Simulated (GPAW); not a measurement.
## Al2Zn in GPAW: convergence with bands over the usual count

Input of the first run (bands over the usual count 0.72); the others differ in this setting and in those tied to it:

File run.py:

```python
from ase.dft.bandgap import bandgap
from ase.io import read, write
from ase.units import GPa
from gpaw import GPAW, PW, setup_paths

setup_paths.insert(0, '.')

atoms = read('Al2Zn.xyz')

calc = GPAW(mode=PW(600),
            xc='PBEsol',
            kpts={'size': (8, 8, 3), 'gamma': True},
            occupations={'name': 'fermi-dirac', 'width': 0.05},
            nbands=14,
            convergence={'density': 1e-05, 'energy': 1e-05},
            maxiter=100,
            txt='gpaw.txt')
atoms.calc = calc
energy = atoms.get_potential_energy()
forces = atoms.get_forces()
stress = atoms.get_stress()
calc.write('gs.gpw')
write('result.traj', atoms)
print(f'Energy: {energy:.6f} eV')
print('Forces (eV/A):')
print(forces.round(4))
print('Stress (GPa):', (stress / GPa).round(3))
print('Fermi level:', round(calc.get_fermi_level(), 4), 'eV')
print(f'Gap: {bandgap(calc)[0]:.4f} eV, direct: {bandgap(calc, direct=True)[0]:.4f} eV')
```

Contents of Al2Zn.xyz:

```xyz
3
Lattice="2.8013130618 0.0000000000 0.0000000000 -1.4006565309 2.4260082755 0.0000000000 0.0000000000 0.0000000000 6.8219363100" Properties=species:S:1:pos:R:3 pbc="T T T"
Zn     0.0000000000      0.0000000000      0.0000000000
Al     1.4006565310      0.8086694251      4.5603808545
Al    -0.0000000001      1.6173388504      2.2615554555
```

Potentials or basis: PAW data sets generated in the run's folder for this functional, pw.

Launch:

```sh
$ gpaw-setup -f PBEsol Al Zn
$ OMP_NUM_THREADS=1 python run.py
```

The cell comes from a database or a generator and needn't be the stable form of this composition.

Hardware: 1 thread of Arm Neoverse V1, on a shared host.

| bands over the usual count | energy less the tightest run, at zero smearing (meV/atom) | SCF cycles | CPU time (s) | peak memory (GiB) |
| --- | --- | --- | --- | --- |
| 0.72 | 0.00 | 10 | 14 | 0.15 |
| 0.8 | 0.00 | 10 | 15 | 0.15 |
| 0.9 | 0.00 | 10 | 15 | 0.15 |
| 1 | 0.00 | 10 | 17 | 0.15 |
| 1.3 | 0.00 | 10 | 20 | 0.16 |
| 1.7 | 0.00 | 10 | 25 | 0.16 |
| 2.5 | 0.00 | 11 | 36 | 0.17 |

Against the tightest run, the energy stays within 1 meV/atom from 0.72 on. The tightest run that finished is the yardstick and may itself not be fully converged.
